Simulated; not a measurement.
**BaTiO3: S on a O site**

What does S on a O site do to the electrons of BaTiO3 (R3m host)? The defect is relaxed in a supercell and its densities are compared with the perfect crystal's.

Computed with an electronic-structure code (DFT PBE, scalar-relativistic, plane waves, PAW, unless a step's input says otherwise).

**1. Starting point**

Symmetry: R3m, No. 160, trigonal system. The conventional cell has a = 5.655 Å, b = 5.655 Å, c = 6.955 Å, α = 90.00°, β = 90.00°, γ = 120.00°. Ba (site symmetry 3m) is surrounded by 12 O at 2.79 to 2.89 Å. Ti (site symmetry 3m) is surrounded by 6 O at 1.87 to 2.14 Å. 

As a file:

```xyz
40
Lattice="5.6547 3.2648 4.6368 -5.6547 3.2648 4.6368 0.0000 -6.5295 4.6368" Properties=species:S:1:pos:R:3 pbc="T T T"
Ba    0.0000    0.0000    0.0000
Ba    0.0000   -3.2648    2.3184
Ba   -2.8274    1.6324    2.3184
Ba   -2.8274   -1.6324    4.6368
Ba    2.8274    1.6324    2.3184
Ba    2.8274   -1.6324    4.6368
Ba    0.0000    3.2648    4.6368
Ba    0.0000    0.0000    6.9552
Ti    0.0000    0.0000    3.3698
Ti    0.0000   -3.2648    5.6882
Ti   -2.8274    1.6324    5.6882
Ti   -2.8274   -1.6324    8.0066
Ti    2.8274    1.6324    5.6882
Ti    2.8274   -1.6324    8.0066
Ti    0.0000    3.2648    8.0066
Ti    0.0000    0.0000   10.3250
O     0.0000    1.6033    2.3988
O     0.0000   -1.6614    4.7172
O    -2.8274    3.2357    4.7172
O    -2.8274   -0.0291    7.0356
O     2.8274    3.2357    4.7172
O     2.8274   -0.0291    7.0356
O     0.0000    4.8681    7.0356
O     0.0000    1.6033    9.3540
O    -1.3885   -0.8017    2.3988
O    -1.3885   -4.0664    4.7172
O    -4.2159    0.8307    4.7172
O    -4.2159   -2.4340    7.0356
O     1.4388    0.8307    4.7172
O     1.4388   -2.4340    7.0356
O    -1.3885    2.4631    7.0356
O    -1.3885   -0.8017    9.3540
O     1.3885   -0.8017    2.3988
O     1.3885   -4.0664    4.7172
O    -1.4388    0.8307    4.7172
O    -1.4388   -2.4340    7.0356
O     4.2159    0.8307    4.7172
O     4.2159   -2.4340    7.0356
O     1.3885    2.4631    7.0356
O     1.3885   -0.8017    9.3540
```

The runs take a perfect supercell of 40 atoms; the defect goes to fractional position (0.254, 0.254, 0.009).

**2. The perfect supercell**

Contents of input.yaml:

```yaml
crystal:
  lattice:
    - [5.654733, 3.264762, 4.636787]
    - [-5.654733, 3.264762, 4.636787]
    - [0.0, -6.529523, 4.636787]
  atoms:
    - { symbol: Ba, position: [0.0, 0.0, 0.0] }
    - { symbol: Ba, position: [0.0, 0.0, 0.5] }
    - { symbol: Ba, position: [0.0, 0.5, 0.0] }
    - { symbol: Ba, position: [0.0, 0.5, 0.5] }
    - { symbol: Ba, position: [0.5, 0.0, 0.0] }
    - { symbol: Ba, position: [0.5, 0.0, 0.5] }
    - { symbol: Ba, position: [0.5, 0.5, 0.0] }
    - { symbol: Ba, position: [0.5, 0.5, 0.5] }
    - { symbol: Ti, position: [0.24225, 0.24225, 0.24225] }
    - { symbol: Ti, position: [0.24225, 0.24225, 0.74225] }
    - { symbol: Ti, position: [0.24225, 0.74225, 0.24225] }
    - { symbol: Ti, position: [0.24225, 0.74225, 0.74225] }
    - { symbol: Ti, position: [0.74225, 0.24225, 0.24225] }
    - { symbol: Ti, position: [0.74225, 0.24225, 0.74225] }
    - { symbol: Ti, position: [0.74225, 0.74225, 0.24225] }
    - { symbol: Ti, position: [0.74225, 0.74225, 0.74225] }
    - { symbol: O, position: [0.2543, 0.2543, 0.00875] }
    - { symbol: O, position: [0.2543, 0.2543, 0.50875] }
    - { symbol: O, position: [0.2543, 0.7543, 0.00875] }
    - { symbol: O, position: [0.2543, 0.7543, 0.50875] }
    - { symbol: O, position: [0.7543, 0.2543, 0.00875] }
    - { symbol: O, position: [0.7543, 0.2543, 0.50875] }
    - { symbol: O, position: [0.7543, 0.7543, 0.00875] }
    - { symbol: O, position: [0.7543, 0.7543, 0.50875] }
    - { symbol: O, position: [0.00875, 0.2543, 0.2543] }
    - { symbol: O, position: [0.00875, 0.2543, 0.7543] }
    - { symbol: O, position: [0.00875, 0.7543, 0.2543] }
    - { symbol: O, position: [0.00875, 0.7543, 0.7543] }
    - { symbol: O, position: [0.50875, 0.2543, 0.2543] }
    - { symbol: O, position: [0.50875, 0.2543, 0.7543] }
    - { symbol: O, position: [0.50875, 0.7543, 0.2543] }
    - { symbol: O, position: [0.50875, 0.7543, 0.7543] }
    - { symbol: O, position: [0.2543, 0.00875, 0.2543] }
    - { symbol: O, position: [0.2543, 0.00875, 0.7543] }
    - { symbol: O, position: [0.2543, 0.50875, 0.2543] }
    - { symbol: O, position: [0.2543, 0.50875, 0.7543] }
    - { symbol: O, position: [0.7543, 0.00875, 0.2543] }
    - { symbol: O, position: [0.7543, 0.00875, 0.7543] }
    - { symbol: O, position: [0.7543, 0.50875, 0.2543] }
    - { symbol: O, position: [0.7543, 0.50875, 0.7543] }
basis:
  ecutwfc: 420
  fft_grid_basis: typed
kpoints:
  mp_grid: { grid: [3, 3, 3] }
hamiltonian:
  xc: pbe
  pseudopotentials: { kind: paw }
scf:
  occupations: { method: gaussian, width: 0.05 }
output:
  forces: true
  stress: false
  eigenvalues: true
  bader: false
  write_density: true
  volumetric_format: npy
```

Run with:

```sh
$ dft run input.yaml --threads 4 --pin off --max-ram 10240MiB --backend cpu --events-out ev --progress --plain --runs-dir out
```

The log of the run, shortened:

```text
Warning: RAYON_NUM_THREADS=4 ignored (pool sized by the plan → 4); use --threads N
[...]
Pseudopotentials: kind: paw
Pseudopotential: Ba, paw, valence charge 10, recommended cutoff 420 eV (normal), Ba.paw
Pseudopotential: Ti, paw, valence charge 12, recommended cutoff 420 eV (normal), Ti.paw
Pseudopotential: O, paw, valence charge 6, recommended cutoff 420 eV (normal), O.paw
Functional definition: PBE
[...]
Crystal: 40 atoms, lattice volume = 513.608 Å³
Basis set: ecut = 420 eV, 9993 PW (Γ), exchange–correlation on 108×108×108 points (8 copies of the dense FFT grid, shifted against one another)
Bands: 200, of which v1, the nominal top of the filled ones, is band 160 counted from 1 (159 counted from 0)
[...]
SCF iter   7: F=-81276.740800 eV  HF=-81276.740800 eV  |F-HF|=5.63e-9  |Δ(HF+E_count)|=   5.28e-8  Δρ=2.16e-6  dr2=1.32e-8  ethr=3.13e-11  ⟨swp⟩=8.8  Hψ=4045  notcnv=0
[...]
SCF converged after 7 iterations
Free energy (F): -81276.740800 eV
[...]
E sigma→0 (E₀):  -81276.740800 eV
Fermi energy:    11.450787 eV
[...]
--- Forces (eV/Å), atoms counted from 1 ---
  atom   1  Ba    -0.00000000    -0.00000000    -0.13520236
  atom   2  Ba    -0.00000000    -0.00000000    -0.13520236
  atom   3  Ba    -0.00000000    -0.00000000    -0.13520236
  atom   4  Ba    -0.00000000    -0.00000000    -0.13520236
  atom   5  Ba    -0.00000000    -0.00000000    -0.13520236
  atom   6  Ba    -0.00000000    -0.00000000    -0.13520236
  atom   7  Ba    -0.00000000    -0.00000000    -0.13520236
  atom   8  Ba    -0.00000000    -0.00000000    -0.13520236
[...]
--- Band table (eV; the first three rows and the last of 6) ---
[...]
```

It took 14 s on 4 threads of Intel Xeon Platinum 8124M at 3.00GHz (Skylake/Cascade Lake), shared host; peak memory 2.2 GiB.

(Continued in part 2 of 4.)
